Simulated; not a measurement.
# Ta2C: properties at the relaxed cell

This session takes Ta2C and sets out to see whether it has a gap, which orbitals make up the states near it and how charge is shared and compare with the cell as listed.

Program: an electronic-structure code. Level of theory: DFT PBE, scalar-relativistic, plane waves, PAW. These are calculated values, not measurements.

1 further run of the same task is left out (set aside as unsound or not needed).

### 1 Starting point

It takes space group P-3m1 (No. 164, trigonal). Conventional cell: a = 3.122 Å, b = 3.122 Å, c = 4.961 Å, α = 90.00°, β = 90.00°, γ = 120.00°. Ta (site symmetry 3m) has 3 C at 2.20 Å as nearest neighbours. Around C (site symmetry -3m) lie 6 Ta at 2.20 Å.

Coordinates:

```
CELL_PARAMETERS angstrom
3.12226 0.00000 0.00000
-1.56113 2.70396 0.00000
0.00000 0.00000 4.96103
ATOMIC_POSITIONS crystal
Ta 0.33333 0.66667 0.25270
Ta 0.66667 0.33333 0.74730
C 0.00000 0.00000 0.00000
```

It is the result of an earlier relaxation at this level (volume 13.96 Å³/atom; gap on the mesh: none (metal)).

### 2 Static run: bands, density of states and charges

input.yaml reads:

```yaml
crystal:
  lattice:
    - [3.1222583848, 0.0, 0.0]
    - [-1.5611291924, 2.7039550784, 0.0]
    - [0.0, 0.0, 4.9610274914]
  atoms:
    - { symbol: Ta, position: [0.3333333333, 0.6666666667, 0.2527015663] }
    - { symbol: Ta, position: [0.6666666667, 0.3333333333, 0.7472984337] }
    - { symbol: C, position: [0.0, 0.0, 0.0] }
basis:
  ecutwfc: 420
kpoints:
  mp_grid: { grid: [18, 18, 8] }
  band_path:
    path:
      - [[0.0, 0.0, 0.0], [0.5, 0.0, 0.0], [0.33333333, 0.33333333, 0.0], [0.0, 0.0, 0.0], [0.0, 0.0, 0.5], [0.5, 0.0, 0.5], [0.33333333, 0.33333333, 0.5], [0.0, 0.0, 0.5]]
      - [[0.5, 0.0, 0.5], [0.5, 0.0, 0.0]]
      - [[0.33333333, 0.33333333, 0.5], [0.33333333, 0.33333333, 0.0]]
    npoints: 14
hamiltonian:
  xc: pbe
scf:
  occupations: { method: gaussian, width: 0.1 }
  n_extra_bands: 7
output:
  forces: true
  stress: true
  eigenvalues: true
  populations: true
  dos: { projected: true, de: 0.02, nscf_kmesh: { grid: [27, 27, 12] } }
  bader: true
  write_density: true
  write_potential: true
  elf: true
  volumetric_format: npy
```

Command:

```sh
> dft run input.yaml --threads 1 --pin off --max-ram 2560MiB --backend cpu --events-out ev --progress --plain --runs-dir out
```

Output:

```text
Warning: RAYON_NUM_THREADS=1 ignored (pool sized by the plan → 1); use --threads N
scf.n_extra_bands = 7 over 15 filled bands (N_el = 30.0): the run solves 22 bands
Engine: dft, aarch64-unknown-linux-gnu
Pseudopotentials: kind: paw
Pseudopotential: Ta, paw, valence charge 13, recommended cutoff 420 eV (normal), Ta.paw
Pseudopotential: C, paw, valence charge 4, recommended cutoff 420 eV (normal), C.paw
Functional definition: PBE
  parameter kappa = 0.804
  parameter beta = 0.06672455060314922
  exchange = pbe_x(kappa = kappa, mu = beta*pi^2/3)
  correlation = pbe_c(beta = beta)
Crystal: 3 atoms, lattice volume = 41.883 Å³
Basis set: ecut = 420 eV, 809 PW (Γ), exchange–correlation on 48×48×72 points (8 copies of the dense FFT grid, shifted against one another)
Bands: 22, of which v1, the nominal top of the filled ones, is band 15 counted from 1 (14 counted from 0)
Symmetry: 12 space group operations
Space group: P-3m1 (ITA 164), of the structure as read, at distance tolerance 3.5e-5 Å
k-points: 266 of 2592
Non-local potential: Ta, projectors of the file, l = 0: 3, l = 1: 2, l = 2: 2, l = 3: 1
Non-local potential: C, projectors of the file, l = 0: 2, l = 1: 2, l = 2: 1
PAW form: soft (Blöchl's): semilocal exchange-correlation on the pseudo side does not see the compensation charge
PAW one-centre angular grid: Ta, 590 points (default); XC on 64 Gauss nodes
PAW one-centre angular grid: C, 110 points (default); XC on 64 Gauss nodes
Initial density: superposition of atomic densities (neutral atoms: chi_scale 0, normalization atom), corrected by the library's trained network
Initial wavefunctions: pseudopotential atomic-orbital guess
Functional: x = pbe(κ = 0.804, μ = 0.2195149727645171), c = pbe(β = 0.06672455060314922)
SCF iter   1: F=—  HF=-20117.303960 eV  |F-HF|=—  |Δ(HF+E_count)|=         —  Δρ=7.83e-3  dr2=2.61e-2  ethr=1.77e-3  ⟨swp⟩=5.4  Hψ=26923  notcnv=0  defer=6
preconditioner: auto → Kerker (q_TF=auto, 2.581 Å⁻¹)  [metal: Δε(μ)=0.002 eV  Ē_g=8.438 eV  σ=0.100 eV  W_gap=0.01  n_scr=10 (ndim 8)  ℏωp=21.5 eV  f_vac=0.000  D(μ)=0.77/eV (n_scr^D=2)]
SCF iter   2: F=—  HF=-20117.299303 eV  |F-HF|=—  |Δ(HF+E_count)|=   4.66e-3  Δρ=4.45e-3  dr2=8.26e-3  ethr=8.70e-5  ⟨swp⟩=1.0  Hψ=7980  notcnv=0  defer=8
SCF iter   3: F=—  HF=-20117.297418 eV  |F-HF|=—  |Δ(HF+E_count)|=   1.88e-3  Δρ=5.92e-4  dr2=1.51e-4  ethr=2.75e-5  ⟨swp⟩=2.0  Hψ=7032  notcnv=0  defer=8
SCF iter   4: F=—  HF=-20117.297389 eV  |F-HF|=—  |Δ(HF+E_count)|=   2.89e-5  Δρ=8.90e-5  dr2=3.03e-6  ethr=5.03e-7  ⟨swp⟩=2.6  Hψ=7787  notcnv=0  defer=8
SCF iter   5: F=—  HF=-20117.297390 eV  |F-HF|=—  |Δ(HF+E_count)|=   8.22e-7  Δρ=2.63e-5  dr2=2.97e-7  ethr=1.01e-8  ⟨swp⟩=2.7  Hψ=9037  notcnv=0  defer=8
SCF iter   6: F=-20117.297390 eV  HF=-20117.297390 eV  |F-HF|=2.43e-9  |Δ(HF+E_count)|=   6.37e-8  Δρ=4.69e-6  dr2=8.21e-9  ethr=3.33e-10  ⟨swp⟩=12.5  Hψ=35841  notcnv=0
SCF 1 converged in 6 iterations: F = -20117.297390 eV  dr2 = 8.21e-9
NSCF: frozen V_eff on 129 k-points
NSCF: frozen V_eff on 830 k-points
SCF converged after 6 iterations
Free energy (F): -20117.297390 eV
Harris-Foulkes:  -20117.297390 eV  (|F-HF|=2.43e-9)
Internal energy: -20117.293562 eV  (E = F + TS)
E sigma→0 (E₀):  -20117.295476 eV
Entropy (-TS):   -0.003828 eV (-1.276 meV/atom)
Fermi energy:    18.254332 eV
--- Per-component energies (eV) ---
  E_band       = -199.291516
  E_kinetic    = 820.316961
  E_local      = -1201.863018  (includes V_loc(G=0)·N_el)
  E_nonlocal   = 54.545144
  E_hartree    = 414.657424
  E_xc         = -486.062501
  E_vxc        = -469.075884  (∫ρ·V_xc dr)
  E_paw        = -16892.166709  (= ΣΔE_a)
  E_vpaw       = -232.528639  (= ΣTr[D̂ρ^β])
  E_aug_tail   = 0.000285  (compensation charges beyond the density's cutoff)
  E_ewald      = -2826.721148
  E_smearing   = -0.003828  (= −TS)
  E_closure    = 0.000000  (closes the sum)
  Σ components = -20117.297390   (vs F -20117.297390, Δ=0.00e0)
--- Forces (eV/Å), atoms counted from 1 ---
  atom   1  Ta     0.00000000     0.00000000    -0.00000475
  atom   2  Ta    -0.00000000    -0.00000000     0.00000475
  atom   3  C      0.00000000     0.00000000     0.00000000
  max |Σ_I F_I| component: 1.58e-30 eV/Å
--- Stress (GPa, compression-positive) ---
       -0.001194       0.000000      -0.000000
        0.000000      -0.001194       0.000000
        0.000000       0.000000      -0.002298
  P = ⅓ Tr σ = -0.0016 GPa (-0.016 kbar)
--- Band table (eV; the first three rows and the last of 266) ---
  k-point 0: bands = ["-49.6289", "-49.5652", "-16.5806", "-15.9395", "-15.9395", "-15.8324", "-15.8324", "-15.7466", "5.3042", "11.4880", "14.6900", "14.6900", "15.1519", "18.2596", "18.7534", "18.7534", "19.3508", "19.3508", "20.5646", "20.5646", "21.0479", "25.5295"]
  k-point 1: bands = ["-49.6265", "-49.5676", "-16.5509", "-15.9355", "-15.9355", "-15.8364", "-15.8364", "-15.7803", "5.3664", "11.3679", "14.6506", "14.6506", "15.2636", "18.0777", "18.6078", "18.6078", "19.5021", "19.5021", "20.8114", "20.8114", "21.2881", "25.0128"]
  k-point 2: bands = ["-49.6196", "-49.5745", "-16.4657", "-15.9241", "-15.9241", "-15.8751", "-15.8479", "-15.8479", "5.5248", "11.0778", "14.5626", "14.5626", "15.5725", "17.6561", "18.3067", "18.3067", "19.9948", "19.9948", "21.2838", "21.2838", "21.8089", "24.1690"]
  k-point 265: bands = ["-49.5593", "-49.5593", "-16.4186", "-16.4186", "-16.3046", "-16.2716", "-15.8969", "-15.8969", "7.2238", "12.5696", "12.5696", "14.1282", "16.7226", "17.0845", "17.0845", "19.5241", "20.5858", "20.5858", "23.2383", "23.2383", "25.5242", "25.8099"]
--- Löwdin populations: 3 sites ---
  site symbol       q [e]
     0     Ta     12.5150
     1     Ta     12.5150
     2      C      4.7738
  spilling = 0.006540 (of n_electrons = 30.000000)
--- Bader charges: 3 sites ---
  site symbol  charge [e]  shift [e]
     0     Ta      0.9621     0.0017
     1     Ta      0.9621     0.0017
     2      C     -1.9242     0.0034
  estimated error of the sums over rays = 4.6e-4 e
```

Wall time 68 s (1 thread of Arm Neoverse V1, shared host); peak memory 0.65 GiB.

Site by site:

| atom | Löwdin electrons | Bader charge (e) | Bader volume (Å³) |
| --- | --- | --- | --- |
| Ta1 | 12.52 | +0.96 | 15.4 |
| Ta2 | 12.52 | +0.96 | 15.4 |
| C3 | 4.77 | -1.92 | 11.0 |

The Löwdin counts miss 0.20 of the 30 electrons, which the atomic orbitals do not span, so they are no charges.

bands.tsv at the labelled points (eV, zero at the Fermi level; the bands nearest the Fermi level):

```tsv
point	band 12	band 13	band 14	band 15	band 16	band 17	band 18	band 19
Γ	-3.56	-3.10	0.01	0.50	0.50	1.10	1.10	2.31
M	-3.97	-3.65	-1.83	-0.32	3.23	3.35	4.53	4.93
K	-3.85	-2.51	-1.79	-1.79	2.50	2.50	3.62	4.06
Γ	-3.56	-3.10	0.01	0.50	0.50	1.10	1.10	2.31
A	-3.80	-1.79	-1.58	-0.27	-0.27	2.88	2.88	3.40
L	-3.55	-2.48	-1.23	-1.05	1.48	1.50	4.19	4.70
H	-4.13	-1.53	-1.17	-1.17	1.27	2.33	2.33	4.98
A	-3.80	-1.79	-1.58	-0.27	-0.27	2.88	2.88	3.40
L	-3.55	-2.48	-1.23	-1.05	1.48	1.50	4.19	4.70
M	-3.97	-3.65	-1.83	-0.32	3.23	3.35	4.53	4.93
H	-4.13	-1.53	-1.17	-1.17	1.27	2.33	2.33	4.98
K	-3.85	-2.51	-1.79	-1.79	2.50	2.50	3.62	4.06
```

States per cell in windows of 1 eV, from dos.tsv and pdos.tsv (zero at the Fermi level):

| from | to | total | Ta 6s | Ta 5d | C 2p |
| --- | --- | --- | --- | --- | --- |
| -7 | -6 | 1.32 | 0.24 | 0.48 | 0.54 |
| -6 | -5 | 1.08 | 0.13 | 0.41 | 0.48 |
| -5 | -4 | 2.43 | 0.09 | 1.01 | 1.24 |
| -4 | -3 | 1.36 | 0.02 | 0.74 | 0.59 |
| -3 | -2 | 1.84 | 0.24 | 1.37 | 0.12 |
| -2 | -1 | 2.35 | 0.16 | 1.88 | 0.17 |
| -1 | 0 | 1.54 | 0.11 | 1.22 | 0.11 |
| 0 | 1 | 1.05 | 0.01 | 0.97 | 0.05 |
| 1 | 2 | 1.50 | 0.01 | 1.33 | 0.12 |
| 2 | 3 | 2.23 | 0.05 | 1.88 | 0.23 |
| 3 | 4 | 2.59 | 0.05 | 2.21 | 0.26 |
| 4 | 5 | 2.39 | 0.09 | 2.00 | 0.23 |

The solved bands begin to run out at 5.1 eV, so nothing above is shown.

A further 18 or so states lie below the table's range.

Density in a lattice plane of the grid's cell (edges 3.12 and 4.96 Å, at 0.000 of the third edge), which holds C.

Values in e/Å³, 12 rows by 8 columns:
```
1.59 1.27 0.64 0.35 0.30 0.36 0.64 1.27
0.70 0.58 0.43 0.46 0.56 0.46 0.44 0.59
0.29 0.29 0.33 0.62 0.95 0.62 0.33 0.28
0.18 0.19 0.25 0.45 0.66 0.45 0.25 0.19
0.15 0.16 0.20 0.28 0.33 0.28 0.20 0.16
0.14 0.15 0.19 0.24 0.26 0.24 0.19 0.15
0.15 0.16 0.20 0.28 0.33 0.28 0.20 0.16
0.18 0.19 0.25 0.45 0.66 0.45 0.25 0.19
0.29 0.28 0.33 0.62 0.95 0.62 0.33 0.29
0.70 0.59 0.44 0.46 0.56 0.46 0.43 0.58
1.59 1.27 0.64 0.36 0.30 0.35 0.64 1.27
1.70 1.64 0.78 0.35 0.26 0.35 0.78 1.64
```
Columns run along the first of these edges and rows up along the second, over one cell in 8 and 12 even steps from the bottom left corner. Atoms in the plane (fractional): C at (0.00, 0.00).

ELF in the same plane.

Values, 12 rows by 8 columns:
```
0.52 0.73 0.68 0.27 0.14 0.27 0.68 0.73
0.76 0.69 0.33 0.16 0.20 0.16 0.33 0.69
0.51 0.38 0.16 0.25 0.40 0.26 0.16 0.38
0.37 0.29 0.16 0.21 0.31 0.20 0.16 0.29
0.41 0.37 0.30 0.24 0.23 0.24 0.30 0.37
0.44 0.44 0.42 0.39 0.37 0.39 0.42 0.44
0.41 0.37 0.30 0.24 0.23 0.24 0.30 0.37
0.37 0.29 0.16 0.20 0.31 0.21 0.16 0.29
0.51 0.38 0.16 0.26 0.40 0.25 0.16 0.38
0.76 0.69 0.33 0.16 0.20 0.16 0.33 0.69
0.52 0.73 0.68 0.27 0.14 0.27 0.68 0.73
0.01 0.49 0.77 0.45 0.25 0.45 0.77 0.49
```
Columns run along the first of these edges and rows up along the second, over one cell in 8 and 12 even steps from the bottom left corner. Atoms in the plane (fractional): C at (0.00, 0.00).

Both are smooth fields of the valence electrons: close to the nuclei they are not physical.

Outside the cores ELF peaks at 0.78 in the shell around C, 0.7 Å from C; 0.75 between the atoms, 1.7 Å from Ta.

### 3 Changed: dr2_threshold 1.0e-09, scf.algorithm direct_min

input.yaml reads:

```yaml
crystal:
  lattice:
    - [3.1222583848, 0.0, 0.0]
    - [-1.5611291924, 2.7039550784, 0.0]
    - [0.0, 0.0, 4.9610274914]
  atoms:
    - { symbol: Ta, position: [0.3333333333, 0.6666666667, 0.2527015663] }
    - { symbol: Ta, position: [0.6666666667, 0.3333333333, 0.7472984337] }
    - { symbol: C, position: [0.0, 0.0, 0.0] }
basis:
  ecutwfc: 420
kpoints:
  mp_grid: { grid: [18, 18, 8] }
hamiltonian:
  xc: pbe
scf:
  occupations: { method: gaussian, width: 0.1 }
  convergence: { dr2_threshold: 1.0e-09 }
  algorithm: direct_min
output:
  forces: true
  eigenvalues: true
  stress: true
```

Command:

```sh
> dft run input.yaml --threads 1 --pin off --max-ram 2560MiB --backend cpu --events-out ev --progress --plain --runs-dir out
```

Output, cut to the lines that bear on the results:

```text
Warning: output.stress: scf.convergence.dr2_threshold = 1e-9 eV is looser than the 3e-10 eV advised for a printed stress (1e-10 eV for each atom of the cell: 3). What an SCF threshold leaves in a stress goes as its square root, and in the free energy as the threshold itself, and one [...]
Warning: RAYON_NUM_THREADS=1 ignored (pool sized by the plan → 1); use --threads N
[...]
[... 4 set-up lines as earlier in the session ...]
[...]
Crystal: 3 atoms, lattice volume = 41.883 Å³
Basis set: ecut = 420 eV, 809 PW (Γ), exchange–correlation on 48×48×72 points (8 copies of the dense FFT grid, shifted against one another)
Bands: 19, of which v1, the nominal top of the filled ones, is band 15 counted from 1 (14 counted from 0)
[... 2 set-up lines as earlier in the session ...]
k-points: 266 of 2592
[...]
SCF converged after 7 iterations
Stability not checked: this state was not tested for a lower state beside it, because a direct minimisation reached the state, and no test of it is asked (direct_minimisation; see scf.lower_state_search)
Free energy (F): -20117.297390 eV
[...]
E sigma→0 (E₀):  -20117.295476 eV
Entropy (-TS):   -0.003828 eV (-1.276 meV/atom)
Fermi energy:    18.254349 eV
[...]
--- Forces (eV/Å), atoms counted from 1 ---
  atom   1  Ta    -0.00000000     0.00000000     0.00000146
  atom   2  Ta     0.00000000    -0.00000000    -0.00000146
  atom   3  C      0.00000000     0.00000000     0.00000000
[...]
--- Stress (GPa, compression-positive) ---
       -0.001093       0.000000      -0.000000
        0.000000      -0.001093       0.000000
       -0.000000       0.000000      -0.002145
  P = ⅓ Tr σ = -0.0014 GPa (-0.014 kbar)
--- Band table (eV; the first three rows and the last of 266) ---
  k-point 0: bands = ["-49.6289", "-49.5651", "-16.5806", "-15.9394", "-15.9394", "-15.8323", "-15.8323", "-15.7466", "5.3042", "11.4880", "14.6900", "14.6900", "15.1519", "18.2596", "18.7534", "18.7534", "19.3508", "19.3508", "20.5646"]
[...]
```

It took 52 s on 1 thread of Arm Neoverse V1, shared host; peak memory 0.7 GiB.

| run | ending | energy change | pressure (GPa) | gap (eV) | force (eV/Å) | cycles | time |
| --- | --- | --- | --- | --- | --- | --- | --- |
| step 2 | converged | 0 | 0.0 | 0.00 | 0.00 | 6 | 68 s |
| variant | converged | 0.0 meV/atom | 0.0 | 0.00 | 0.00 | 7 | 52 s |

Same state: the changed convergence setting and solver leaves the energy within 0.5 meV/atom.

### 4 The cell as listed, for comparison

input.yaml reads:

```yaml
crystal:
  lattice:
    - [3.1059007354, 0.0, 0.0]
    - [-1.5529503677, 2.6897889385, 0.0]
    - [0.0, 0.0, 4.9464]
  atoms:
    - { symbol: Ta, position: [0.3333333333, 0.6666666667, 0.25201] }
    - { symbol: Ta, position: [0.6666666667, 0.3333333333, 0.74799] }
    - { symbol: C, position: [0.0, 0.0, 0.0] }
basis:
  ecutwfc: 420
kpoints:
  mp_grid: { grid: [18, 18, 8] }
hamiltonian:
  xc: pbe
scf:
  occupations: { method: gaussian, width: 0.1 }
output:
  forces: true
  stress: true
  eigenvalues: true
  populations: true
  write_density: true
  write_potential: true
  elf: true
  volumetric_format: npy
```

Command:

```sh
> dft run input.yaml --threads 1 --pin off --max-ram 2560MiB --backend cpu --events-out ev --progress --plain --runs-dir out
```

Output, cut to the lines that bear on the results:

```text
[...]
SCF converged after 6 iterations
Free energy (F): -20117.289627 eV
[...]
E sigma→0 (E₀):  -20117.287743 eV
Entropy (-TS):   -0.003769 eV (-1.256 meV/atom)
Fermi energy:    18.521336 eV
[...]
--- Forces (eV/Å), atoms counted from 1 ---
  atom   1  Ta    -0.00000000     0.00000000     0.21350214
  atom   2  Ta    -0.00000000    -0.00000000    -0.21350214
  atom   3  C      0.00000000    -0.00000000     0.00000000
[...]
--- Stress (GPa, compression-positive) ---
        4.210812       0.000000       0.000000
        0.000000       4.210812      -0.000000
        0.000000      -0.000000       3.603373
  P = ⅓ Tr σ = 4.0083 GPa (40.083 kbar)
--- Band table (eV; the first three rows and the last of 266) ---
  k-point 0: bands = ["-49.3122", "-49.2448", "-16.2980", "-15.6195", "-15.6195", "-15.5093", "-15.5093", "-15.4262", "5.5055", "11.6731", "14.8964", "14.8964", "15.4444", "18.5029", "19.0261", "19.0261", "19.6513", "19.6513", "20.8923"]
[...]
--- Löwdin populations: 3 sites ---
  site symbol       q [e]
     0     Ta     12.5197
     1     Ta     12.5197
     2      C      4.7669
  spilling = 0.006452 (of n_electrons = 30.000000)
```

Wall time 15 s (1 thread of Arm Neoverse V1, shared host); peak memory 0.42 GiB.

Site by site:

| atom | Löwdin electrons |
| --- | --- |
| Ta1 | 12.52 |
| Ta2 | 12.52 |
| C3 | 4.77 |

The Löwdin counts miss 0.19 of the 30 electrons, which the atomic orbitals do not span, so they are no charges.

Density in a lattice plane of the grid's cell (edges 3.11 and 4.95 Å, at 0.000 of the third edge), which holds C.

Ten even steps from '0' (0.15 e/Å³) to '9' (1.77 e/Å³):
```
9985321000123589
7764211111112467
4432211222112234
2111112343211111
0000113454311000
0000012343210000
0000011222100000
0000000111000000
0000000000000000
0000000000000000
0000000000000000
0000000111000000
0000001222110000
0000012343210000
0000113454311000
2111112343211111
4432211222112234
7764211111112467
9985321000123589
9996421000124699
```
Columns run along the first of these edges and rows up along the second, over one cell in 16 and 20 even steps from the bottom left corner. Atoms in the plane (fractional): C at (0.00, 0.00).

ELF in the same plane.

Ten even steps from ' ' (0.01) to '@' (0.77):
```
::==%%@@@@##==::::::==##@@@@%%==
%%%%@@@@%%++::......::++%%@@@@%%
@@@@@@##++::::::::::::::++##@@@@
%%%%##==::::::------::::::==##%%
****==--..::--==++==--::..--==**
++==--::..::--======--....::--==
====--::::..::------::..::::--==
++====----::::::::::::::----====
++++++++======------======++++++
++++++++++++++======++++++++++++
++++++++======------======++++++
++====----::::::::::::::----====
====--::::..::------::..::::--==
++==--::....--======--::..::--==
****==--..::--==++==--::..--==**
%%%%##==::::::------::::::==##%%
@@@@@@##++::::::::::::::++##@@@@
%%%%@@@@%%++::......::++%%@@@@%%
::==%%@@@@##==::::::==##@@@@%%==
  ..**@@@@%%++------++%%@@@@**..
```
Columns run along the first of these edges and rows up along the second, over one cell in 16 and 20 even steps from the bottom left corner. Atoms in the plane (fractional): C at (0.00, 0.00).

Both are smooth fields of the valence electrons: close to the nuclei they are not physical.

Outside the cores ELF peaks at 0.78 in the shell around C, 0.7 Å from C; 0.75 between the atoms, 1.7 Å from Ta.

### 5 Changing settings: occupations.method tetrahedron, width left out

Changes to input.yaml since step 4:

```diff
@@ -16,11 +16,6 @@
 scf:
-  occupations: { method: gaussian, width: 0.1 }
+  occupations: { method: tetrahedron }
 output:
   forces: true
+  eigenvalues: true
   stress: true
-  eigenvalues: true
-  populations: true
-  write_density: true
-  write_potential: true
-  elf: true
-  volumetric_format: npy
```

Command:

```sh
> dft run input.yaml --threads 1 --pin off --max-ram 2560MiB --backend cpu --events-out ev --progress --plain --runs-dir out
```

Output, cut to the lines that bear on the results:

```text
Warning: output.forces, output.stress, relax.cell or npt_langevin: where a Kohn–Sham band that disperses or a degenerate level is filled in part under the method tetrahedron, the forces or the stress that this run publishes need not agree with its energy (scf.occupations.method in the [...]
Warning: RAYON_NUM_THREADS=1 ignored (pool sized by the plan → 1); use --threads N
[...]
[... 4 set-up lines as earlier in the session ...]
[...]
Crystal: 3 atoms, lattice volume = 41.323 Å³
Basis set: ecut = 420 eV, 809 PW (Γ), exchange–correlation on 48×48×72 points (8 copies of the dense FFT grid, shifted against one another)
Bands: 19, of which v1, the nominal top of the filled ones, is band 15 counted from 1 (14 counted from 0)
[... 2 set-up lines as earlier in the session ...]
k-points: 266 of 2592
[...]
SCF converged after 6 iterations
Stability not checked: this state was not tested for a lower state beside it, because cold or Methfessel-Paxton smearing, or corrected tetrahedra, fill the levels in a way that the test cannot read (fill_not_monotonic; see scf.lower_state_search)
Free energy (F): -20117.287711 eV
[...]
E sigma→0 (E₀):  -20117.287711 eV
Entropy (-TS):   -0.000003 eV (-0.001 meV/atom)
Fermi energy:    18.574897 eV
[...]
--- Forces (eV/Å), atoms counted from 1 ---
  atom   1  Ta     0.00000000     0.00000000     0.20470018
  atom   2  Ta     0.00000000    -0.00000000    -0.20470018
  atom   3  C      0.00000000     0.00000000     0.00000000
[...]
--- Stress (GPa, compression-positive) ---
        4.117257      -0.000000       0.000000
        0.000000       4.117257      -0.000000
        0.000000      -0.000000       3.706925
  P = ⅓ Tr σ = 3.9805 GPa (39.805 kbar)
--- Band table (eV; the first three rows and the last of 266) ---
  k-point 0: bands = ["-49.3097", "-49.2424", "-16.2958", "-15.6173", "-15.6173", "-15.5072", "-15.5072", "-15.4238", "5.5058", "11.6735", "14.8970", "14.8970", "15.4421", "18.5041", "19.0273", "19.0273", "19.6525", "19.6525", "20.8928"]
[...]
```

Run time: 10 s. Hardware: 1 thread of Arm Neoverse V1, shared host; peak memory 0.43 GiB.

| run | ending | energy change | pressure (GPa) | gap (eV) | force (eV/Å) | cycles | time |
| --- | --- | --- | --- | --- | --- | --- | --- |
| step 4 | converged | 0 | 4.0 | 0.00 | 0.21 | 6 | 15 s |
| variant | converged | 0.0 meV/atom (σ→0) | 4.0 | 0.00 | 0.20 | 6 | 10 s |

Changing the smearing leaves the energy as it was (0.0 meV/atom).

(Continued in part 2 of 2.)
